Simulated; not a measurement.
# GaSb: Sn on a Ga site

What does Sn on a Ga site do to the electrons of GaSb (F-43m host)? The defect is relaxed in a supercell and its densities are compared with the perfect crystal's.

The COD entry's cell or inner coordinates are ideal or old and differ from later refinements, so a difference from it is no clean test against experiment.

Computed with an electronic-structure code (DFT PBE, scalar-relativistic, plane waves, PAW, unless a step's input says otherwise).

## 1. The starting structure

It takes space group F-43m (No. 216, cubic). Conventional cell: a = 6.118 Å, b = 6.118 Å, c = 6.118 Å, α = 90.00°, β = 90.00°, γ = 90.00°. Around Ga (site symmetry -43m) lie 4 Sb at 2.65 Å. Sb (site symmetry -43m) is surrounded by 4 Ga at 2.65 Å.

As a file:

```xyz
54
Lattice="0.0000 9.1770 9.1770 9.1770 0.0000 9.1770 9.1770 9.1770 0.0000" Properties=species:S:1:pos:R:3 pbc="T T T"
Ga    0.0000    0.0000    0.0000
Ga    3.0590    3.0590    0.0000
Ga    6.1180    6.1180    0.0000
Ga    3.0590    0.0000    3.0590
Ga    6.1180    3.0590    3.0590
Ga    9.1770    6.1180    3.0590
Ga    6.1180    0.0000    6.1180
Ga    9.1770    3.0590    6.1180
Ga   12.2360    6.1180    6.1180
Ga    0.0000    3.0590    3.0590
Ga    3.0590    6.1180    3.0590
Ga    6.1180    9.1770    3.0590
Ga    3.0590    3.0590    6.1180
Ga    6.1180    6.1180    6.1180
Ga    9.1770    9.1770    6.1180
Ga    6.1180    3.0590    9.1770
Ga    9.1770    6.1180    9.1770
Ga   12.2360    9.1770    9.1770
Ga    0.0000    6.1180    6.1180
Ga    3.0590    9.1770    6.1180
Ga    6.1180   12.2360    6.1180
Ga    3.0590    6.1180    9.1770
Ga    6.1180    9.1770    9.1770
Ga    9.1770   12.2360    9.1770
Ga    6.1180    6.1180   12.2360
Ga    9.1770    9.1770   12.2360
Ga   12.2360   12.2360   12.2360
Sb    1.5295    1.5295    1.5295
Sb    4.5885    4.5885    1.5295
Sb    7.6475    7.6475    1.5295
Sb    4.5885    1.5295    4.5885
Sb    7.6475    4.5885    4.5885
Sb   10.7065    7.6475    4.5885
Sb    7.6475    1.5295    7.6475
Sb   10.7065    4.5885    7.6475
Sb   13.7655    7.6475    7.6475
Sb    1.5295    4.5885    4.5885
Sb    4.5885    7.6475    4.5885
Sb    7.6475   10.7065    4.5885
Sb    4.5885    4.5885    7.6475
Sb    7.6475    7.6475    7.6475
Sb   10.7065   10.7065    7.6475
Sb    7.6475    4.5885   10.7065
Sb   10.7065    7.6475   10.7065
Sb   13.7655   10.7065   10.7065
Sb    1.5295    7.6475    7.6475
Sb    4.5885   10.7065    7.6475
Sb    7.6475   13.7655    7.6475
Sb    4.5885    7.6475   10.7065
Sb    7.6475   10.7065   10.7065
Sb   10.7065   13.7655   10.7065
Sb    7.6475    7.6475   13.7655
Sb   10.7065   10.7065   13.7655
Sb   13.7655   13.7655   13.7655
```

The runs take a perfect supercell of 54 atoms; the defect goes to fractional position (0.000, 0.000, 0.000).

## 2. The perfect supercell

Contents of input.yaml:

```yaml
crystal:
  lattice:
    - [0.0, 9.177, 9.177]
    - [9.177, 0.0, 9.177]
    - [9.177, 9.177, 0.0]
  atoms:
    - { symbol: Ga, position: [0.0, 0.0, 0.0] }
    - { symbol: Ga, position: [0.0, 0.0, 0.333333] }
    - { symbol: Ga, position: [0.0, 0.0, 0.666667] }
    - { symbol: Ga, position: [0.0, 0.333333, 0.0] }
    - { symbol: Ga, position: [0.0, 0.333333, 0.333333] }
    - { symbol: Ga, position: [0.0, 0.333333, 0.666667] }
    - { symbol: Ga, position: [0.0, 0.666667, 0.0] }
    - { symbol: Ga, position: [0.0, 0.666667, 0.333333] }
    - { symbol: Ga, position: [0.0, 0.666667, 0.666667] }
    - { symbol: Ga, position: [0.333333, 0.0, 0.0] }
    - { symbol: Ga, position: [0.333333, 0.0, 0.333333] }
    - { symbol: Ga, position: [0.333333, 0.0, 0.666667] }
    - { symbol: Ga, position: [0.333333, 0.333333, 0.0] }
    - { symbol: Ga, position: [0.333333, 0.333333, 0.333333] }
    - { symbol: Ga, position: [0.333333, 0.333333, 0.666667] }
    - { symbol: Ga, position: [0.333333, 0.666667, 0.0] }
    - { symbol: Ga, position: [0.333333, 0.666667, 0.333333] }
    - { symbol: Ga, position: [0.333333, 0.666667, 0.666667] }
    - { symbol: Ga, position: [0.666667, 0.0, 0.0] }
    - { symbol: Ga, position: [0.666667, 0.0, 0.333333] }
    - { symbol: Ga, position: [0.666667, 0.0, 0.666667] }
    - { symbol: Ga, position: [0.666667, 0.333333, 0.0] }
    - { symbol: Ga, position: [0.666667, 0.333333, 0.333333] }
    - { symbol: Ga, position: [0.666667, 0.333333, 0.666667] }
    - { symbol: Ga, position: [0.666667, 0.666667, 0.0] }
    - { symbol: Ga, position: [0.666667, 0.666667, 0.333333] }
    - { symbol: Ga, position: [0.666667, 0.666667, 0.666667] }
    - { symbol: Sb, position: [0.083333, 0.083333, 0.083333] }
    - { symbol: Sb, position: [0.083333, 0.083333, 0.416667] }
    - { symbol: Sb, position: [0.083333, 0.083333, 0.75] }
    - { symbol: Sb, position: [0.083333, 0.416667, 0.083333] }
    - { symbol: Sb, position: [0.083333, 0.416667, 0.416667] }
    - { symbol: Sb, position: [0.083333, 0.416667, 0.75] }
    - { symbol: Sb, position: [0.083333, 0.75, 0.083333] }
    - { symbol: Sb, position: [0.083333, 0.75, 0.416667] }
    - { symbol: Sb, position: [0.083333, 0.75, 0.75] }
    - { symbol: Sb, position: [0.416667, 0.083333, 0.083333] }
    - { symbol: Sb, position: [0.416667, 0.083333, 0.416667] }
    - { symbol: Sb, position: [0.416667, 0.083333, 0.75] }
    - { symbol: Sb, position: [0.416667, 0.416667, 0.083333] }
    - { symbol: Sb, position: [0.416667, 0.416667, 0.416667] }
    - { symbol: Sb, position: [0.416667, 0.416667, 0.75] }
    - { symbol: Sb, position: [0.416667, 0.75, 0.083333] }
    - { symbol: Sb, position: [0.416667, 0.75, 0.416667] }
    - { symbol: Sb, position: [0.416667, 0.75, 0.75] }
    - { symbol: Sb, position: [0.75, 0.083333, 0.083333] }
    - { symbol: Sb, position: [0.75, 0.083333, 0.416667] }
    - { symbol: Sb, position: [0.75, 0.083333, 0.75] }
    - { symbol: Sb, position: [0.75, 0.416667, 0.083333] }
    - { symbol: Sb, position: [0.75, 0.416667, 0.416667] }
    - { symbol: Sb, position: [0.75, 0.416667, 0.75] }
    - { symbol: Sb, position: [0.75, 0.75, 0.083333] }
    - { symbol: Sb, position: [0.75, 0.75, 0.416667] }
    - { symbol: Sb, position: [0.75, 0.75, 0.75] }
basis:
  ecutwfc: 420
  fft_grid_basis: typed
kpoints:
  mp_grid: { grid: [1, 1, 1] }
hamiltonian:
  xc: pbe
  pseudopotentials: { kind: paw }
scf:
  occupations: { method: gaussian, width: 0.05 }
output:
  forces: true
  stress: false
  eigenvalues: true
  bader: false
  write_density: true
  volumetric_format: npy
```

Started as:

```bash
> dft run input.yaml --threads 8 --pin off --max-ram 16384MiB --backend cpu --events-out ev --progress --plain --runs-dir out
```

Output (excerpt; [...] marks lines left out):

```text
Warning: the atoms were moved onto the symmetric positions of the space group found under crystal.symmetry.tolerance 1.0e-5 (fractional; no operation is sought that the atoms, as they stand in a round, miss by more than twice it, and no atom is moved by as much as it), and the run uses [...]
Warning: RAYON_NUM_THREADS=8 ignored (pool sized by the plan → 8); use --threads N
[...]
Pseudopotentials: kind: paw
Pseudopotential: Ga, paw, valence charge 13, recommended cutoff 420 eV (normal), Ga.paw
Pseudopotential: Sb, paw, valence charge 15, recommended cutoff 420 eV (normal), Sb.paw
Functional definition: PBE
[...]
Crystal: 54 atoms, lattice volume = 1545.725 Å³
Basis set: ecut = 420 eV, 30395 PW (Γ), exchange–correlation on 180×180×180 points (8 copies of the dense FFT grid, shifted against one another)
[...]
SCF iter   8: F=-277214.916381 eV  HF=-277214.916381 eV  |F-HF|=1.28e-9  |Δ(HF+E_count)|=   6.94e-7  Δρ=9.65e-7  dr2=1.48e-8  ethr=1.32e-11  ⟨swp⟩=10.0  Hψ=1829  notcnv=0
[...]
SCF converged after 8 iterations
Free energy (F): -277214.916381 eV
[...]
E sigma→0 (E₀):  -277214.873823 eV
Entropy (-TS):   -0.085116 eV (-1.576 meV/atom)
Fermi energy:    7.832210 eV
[...]
--- Forces (eV/Å), atoms counted from 1 ---
  atom   1  Ga    -0.00000000     0.00000000    -0.00000000
  atom   2  Ga    -0.00000000     0.00000000    -0.00000000
  atom   3  Ga    -0.00000000     0.00000000    -0.00000000
  atom   4  Ga    -0.00000000     0.00000000    -0.00000000
  atom   5  Ga    -0.00000000    -0.00000000    -0.00000000
  atom   6  Ga    -0.00000000    -0.00000000    -0.00000000
  atom   7  Ga    -0.00000000     0.00000000    -0.00000000
  atom   8  Ga    -0.00000000     0.00000000    -0.00000000
[...]
--- Band table (eV) ---
[...]
```

It took 4 s on 8 threads of Intel Xeon 6975P-C (Granite Rapids), shared host; peak memory 2.3 GiB.

## 3. Relaxing the defect cell

Atoms within 3.2 Å of the site are nudged at random by about 0.03 Å, and the nearest get small starting moments, so that symmetry and spin can break.

input.yaml, as its differences from that of step 2:

```diff
@@ -6,3 +6,3 @@
   atoms:
-    - { symbol: Ga, position: [0.0, 0.0, 0.0] }
+    - { symbol: Sn, position: [-0.0037647619, -0.0026499462, 0.0027463655], spin: 0.5 }
     - { symbol: Ga, position: [0.0, 0.0, 0.333333] }
@@ -33,5 +33,5 @@
     - { symbol: Ga, position: [0.666667, 0.666667, 0.666667] }
-    - { symbol: Sb, position: [0.083333, 0.083333, 0.083333] }
+    - { symbol: Sb, position: [0.0843948953, 0.0858451832, 0.0822037189], spin: 0.5 }
     - { symbol: Sb, position: [0.083333, 0.083333, 0.416667] }
-    - { symbol: Sb, position: [0.083333, 0.083333, 0.75] }
+    - { symbol: Sb, position: [0.0829057292, 0.0855109962, 0.7469740265], spin: 0.5 }
     - { symbol: Sb, position: [0.083333, 0.416667, 0.083333] }
@@ -39,3 +39,3 @@
     - { symbol: Sb, position: [0.083333, 0.416667, 0.75] }
-    - { symbol: Sb, position: [0.083333, 0.75, 0.083333] }
+    - { symbol: Sb, position: [0.0884103511, 0.7495945935, 0.0826559107], spin: 0.5 }
     - { symbol: Sb, position: [0.083333, 0.75, 0.416667] }
@@ -51,3 +51,3 @@
     - { symbol: Sb, position: [0.416667, 0.75, 0.75] }
-    - { symbol: Sb, position: [0.75, 0.083333, 0.083333] }
+    - { symbol: Sb, position: [0.7500732707, 0.0781019956, 0.089293504], spin: 0.5 }
     - { symbol: Sb, position: [0.75, 0.083333, 0.416667] }
@@ -60,2 +60,4 @@
     - { symbol: Sb, position: [0.75, 0.75, 0.75] }
+magnetization:
+  spin_polarized: true
 basis:
@@ -73,5 +75,10 @@
   stress: false
-  eigenvalues: true
+  eigenvalues: false
   bader: false
-  write_density: true
+  write_density: false
   volumetric_format: npy
+  populations: true
+relax:
+  adjacent_minimum: "off"
+  max_steps: 30
+  f_tol: 0.05
```

Started as:

```bash
> dft run input.yaml --threads 8 --pin off --max-ram 16384MiB --backend cpu --events-out ev --progress --plain --runs-dir out
```

Output:

```text
settings of this run that can trade accuracy for cost: output.eigenvalues: false. Do not mix this run's numbers with those of runs without the same settings; the input reference describes each key
Warning: RAYON_NUM_THREADS=8 ignored (pool sized by the plan → 8); use --threads N
Engine: dft, x86_64-unknown-linux-gnu
[... 1 set-up line as earlier in the session ...]
Pseudopotential: Sn, paw, valence charge 14, recommended cutoff 420 eV (normal), Sn.paw
[... 3 set-up lines as earlier in the session ...]
  parameter kappa = 0.804
  parameter beta = 0.06672455060314922
  exchange = pbe_x(kappa = kappa, mu = beta*pi^2/3)
  correlation = pbe_c(beta = beta)
Crystal: 54 atoms, lattice volume = 1545.725 Å³
Basis set: ecut = 420 eV, 30395 PW (Γ), exchange–correlation on 180×180×180 points (8 copies of the dense FFT grid, shifted against one another)
Bands: 456, of which v1, the nominal top of the filled ones, is band 379 counted from 1 (378 counted from 0)
Symmetry: 1 space group operations
Space group: P1 (ITA 1), of the structure as read, at distance tolerance 1.2e-4 Å
Magnetic group: BNS 1.1 (UNI 1), of the structure as read, at distance tolerance 1.2e-4 Å
k-points: 1
Non-local potential: Sn, projectors of the file, l = 0: 2, l = 1: 2, l = 2: 2, l = 3: 2
Non-local potential: Ga, projectors of the file, l = 0: 2, l = 1: 2, l = 2: 3, l = 3: 1
Non-local potential: Sb, projectors of the file, l = 0: 2, l = 1: 2, l = 2: 2, l = 3: 2
PAW form: soft (Blöchl's): semilocal exchange-correlation on the pseudo side does not see the compensation charge
PAW one-centre angular grid: Sn, 590 points (default); XC on 64 Gauss nodes
PAW one-centre angular grid: Ga, 590 points (default); XC on 64 Gauss nodes
PAW one-centre angular grid: Sb, 590 points (default); XC on 64 Gauss nodes
Initial density: superposition of atomic densities (chi_scale 0.1, normalization cell)
Starting moments: Σ|m| = 2.5 μB on 5 of 54 sites
Initial wavefunctions: pseudopotential atomic-orbital guess
Functional: x = pbe(κ = 0.804, μ = 0.2195149727645171), c = pbe(β = 0.06672455060314922)
iter 1 solved again at ethr=1.88e-3 eV; its pass at ethr=3.10e-3 eV (dr2=1.42e1 eV) is discarded
SCF iter   1: F=—  HF=-279456.579359 eV  |F-HF|=—  |Δ(HF+E_count)|=         —  Δρ=1.72e-2 (↑1.70e-2 ↓1.72e-2)  dr2=1.42e1  dr2_m=9.26e-1  M=0.386 μB ∫|m|=0.437 μB  β_m=0.30  ethr=1.88e-3  ⟨swp⟩=2.5  Hψ=4762  notcnv=0
preconditioner: auto → Resta (q_TF=auto, 2.422 Å⁻¹)  ε∞=3.4  [insulator: Δε(μ)=0.532 eV  Ē_g=13.415 eV  σ=0.050 eV  W_gap=0.61  n_scr=338 (ndim 8)  ℏωp=20.6 eV  f_vac=0.006  D(μ)=39.78/eV (n_scr^D=258)  ε∞_Penn≈3.4]
spin=Collinear: Resta preconditioning applied to the charge; magnetization (m = ρ↑ − ρ↓) channel mixes plain (no charge-response kernel on spin).
SCF iter   2: F=—  HF=-279455.578511 eV  |F-HF|=—  |Δ(HF+E_count)|=    1.00e0  Δρ=1.28e-2 (↑1.26e-2 ↓1.28e-2)  dr2=7.97e0  dr2_m=4.60e-1  M=0.325 μB ∫|m|=0.358 μB  β_m=0.30  ethr=1.88e-3  ⟨swp⟩=5.0  Hψ=1033  notcnv=0
SCF iter   3: F=—  HF=-279454.805524 eV  |F-HF|=—  |Δ(HF+E_count)|=   7.73e-1  Δρ=4.94e-3 (↑4.42e-3 ↓4.94e-3)  dr2=7.05e-1  dr2_m=2.29e-1  M=0.206 μB ∫|m|=0.257 μB  β_m=0.30  ethr=1.05e-3  ⟨swp⟩=3.0  Hψ=1554  notcnv=0  defer=138
SCF iter   4: F=—  HF=-279454.843068 eV  |F-HF|=—  |Δ(HF+E_count)|=   3.75e-2  Δρ=3.05e-3 (↑3.05e-3 ↓3.02e-3)  dr2=9.78e-2  dr2_m=1.14e-1  M=0.210 μB ∫|m|=0.235 μB  β_m=0.30  ethr=9.31e-5  ⟨swp⟩=2.0  Hψ=1278  notcnv=0  defer=138
SCF iter   5: F=—  HF=-279454.881716 eV  |F-HF|=—  |Δ(HF+E_count)|=   3.86e-2  Δρ=2.18e-3 (↑2.17e-3 ↓2.18e-3)  dr2=4.68e-2  dr2_m=5.70e-2  M=0.174 μB ∫|m|=0.195 μB  β_m=0.30  ethr=1.29e-5  ⟨swp⟩=2.0  Hψ=1353  notcnv=0  defer=138
SCF iter   6: F=—  HF=-279454.947693 eV  |F-HF|=—  |Δ(HF+E_count)|=   6.60e-2  Δρ=1.46e-3 (↑1.46e-3 ↓1.43e-3)  dr2=5.78e-3  dr2_m=2.84e-2  M=0.151 μB ∫|m|=0.166 μB  β_m=0.30  ethr=6.18e-6  ⟨swp⟩=3.0  Hψ=1617  notcnv=0  defer=138
[... 127 lines left out ...]
    - { symbol: Sb, position: [0.08794267135519672, 0.08796723359147614, 0.08779423896050967] }
    - { symbol: Sb, position: [0.08379418436796629, 0.08369450715376711, 0.41628351578484596] }
    - { symbol: Sb, position: [0.08772628892588523, 0.0878870261288434, 0.7364972108664016] }
    - { symbol: Sb, position: [0.08380747107747125, 0.41620207523119124, 0.08385244651895252] }
    - { symbol: Sb, position: [0.08380595869816684, 0.41612305958659535, 0.4163443348821614] }
    - { symbol: Sb, position: [0.08382490515586094, 0.4171175895527526, 0.749577756675099] }
    - { symbol: Sb, position: [0.08830160386537483, 0.7359900060320854, 0.0879895483067415] }
    - { symbol: Sb, position: [0.08382911431944834, 0.7495889603085995, 0.4170947373873781] }
    - { symbol: Sb, position: [0.08381455705198171, 0.7495250797220424, 0.749664581669345] }
    - { symbol: Sb, position: [0.4162137086994549, 0.08372776789787711, 0.08384748694632799] }
    - { symbol: Sb, position: [0.41607417629705434, 0.08373486566210508, 0.4164566119039478] }
    - { symbol: Sb, position: [0.4171051732597456, 0.08375227123865425, 0.7496076939001697] }
    - { symbol: Sb, position: [0.4164168386642769, 0.4159815314628461, 0.08385858767883053] }
    - { symbol: Sb, position: [0.4167780560240386, 0.4166820082763023, 0.4167814298382042] }
    - { symbol: Sb, position: [0.41678411073024146, 0.4166759228618322, 0.749882768028117] }
    - { symbol: Sb, position: [0.4172323228261379, 0.7495383993398046, 0.08381242356911345] }
    - { symbol: Sb, position: [0.4167698088354917, 0.7497649926439709, 0.41678469857894196] }
    - { symbol: Sb, position: [0.41718020357838725, 0.7495435735703945, 0.7495616666593549] }
    - { symbol: Sb, position: [0.736131743261988, 0.08751325560314765, 0.08838864873094815] }
    - { symbol: Sb, position: [0.7496496356885626, 0.08374339125723784, 0.41719676523822397] }
    - { symbol: Sb, position: [0.7495707656543793, 0.08372344007203297, 0.7496778671775539] }
    - { symbol: Sb, position: [0.7496090664831194, 0.4170018899218783, 0.08380908686794464] }
    - { symbol: Sb, position: [0.7498642587227712, 0.41669688323397447, 0.41678012070865567] }
    - { symbol: Sb, position: [0.749569667969058, 0.4169449258405826, 0.7497882298560291] }
    - { symbol: Sb, position: [0.7497385089312825, 0.7494703142838635, 0.08379539446116302] }
    - { symbol: Sb, position: [0.7496806576680299, 0.7493845993456012, 0.4172373288267197] }
    - { symbol: Sb, position: [0.7500570208940772, 0.7499571398943453, 0.7500474176782995] }
--- Löwdin populations: 54 sites ---
  site symbol       q [e]    m [muB]
     0     Sn     13.8652     0.0000
     1     Ga     13.2641     0.0000
     2     Ga     13.2640     0.0000
     3     Ga     13.2640     0.0000
     4     Ga     13.2569     0.0000
     5     Ga     13.2641     0.0000
     6     Ga     13.2641     0.0000
     7     Ga     13.2641     0.0000
     8     Ga     13.2509     0.0000
     9     Ga     13.2641     0.0000
    10     Ga     13.2569     0.0000
    11     Ga     13.2641     0.0000
    12     Ga     13.2569     0.0000
    13     Ga     13.2569     0.0000
    14     Ga     13.2545     0.0000
    15     Ga     13.2640     0.0000
    16     Ga     13.2545     0.0000
    17     Ga     13.2545     0.0000
    18     Ga     13.2641     0.0000
    19     Ga     13.2639     0.0000
    20     Ga     13.2509     0.0000
    21     Ga     13.2642     0.0000
    22     Ga     13.2545     0.0000
    23     Ga     13.2545     0.0000
    24     Ga     13.2508     0.0000
    25     Ga     13.2545     0.0000
    26     Ga     13.2509     0.0000
    27     Sb     14.7521     0.0000
    28     Sb     14.7075     0.0000
    29     Sb     14.7521     0.0000
    30     Sb     14.7074     0.0000
    31     Sb     14.7074     0.0000
    32     Sb     14.7091     0.0000
    33     Sb     14.7521     0.0000
    34     Sb     14.7092     0.0000
    35     Sb     14.7092     0.0000
    36     Sb     14.7074     0.0000
    37     Sb     14.7075     0.0000
    38     Sb     14.7092     0.0000
    39     Sb     14.7074    -0.0000
    40     Sb     14.7072     0.0000
    41     Sb     14.7072     0.0000
    42     Sb     14.7092    -0.0000
    43     Sb     14.7073     0.0000
    44     Sb     14.7092    -0.0000
    45     Sb     14.7521    -0.0000
    46     Sb     14.7092    -0.0000
    47     Sb     14.7091    -0.0000
    48     Sb     14.7092    -0.0000
    49     Sb     14.7073     0.0000
    50     Sb     14.7092    -0.0000
    51     Sb     14.7092    -0.0000
    52     Sb     14.7092    -0.0000
    53     Sb     14.7124    -0.0000
  spilling = 0.001457 (of n_electrons = 757.000000)
settings of this run that can trade accuracy for cost: output.eigenvalues: false. Do not mix this run's numbers with those of runs without the same settings; the input reference describes each key
```

Wall time 28 s (8 threads of Intel Xeon 6975P-C (Granite Rapids), shared host); peak memory 3.9 GiB.

```
step  energy from step 1 (eV)  largest force component (eV/Å)
   1                    0.000                           1.500
   2                   -0.426                           0.372
   3                   -0.452                           0.018
   4                   -0.452                           0.018
```

(Continued in part 2 of 3.)
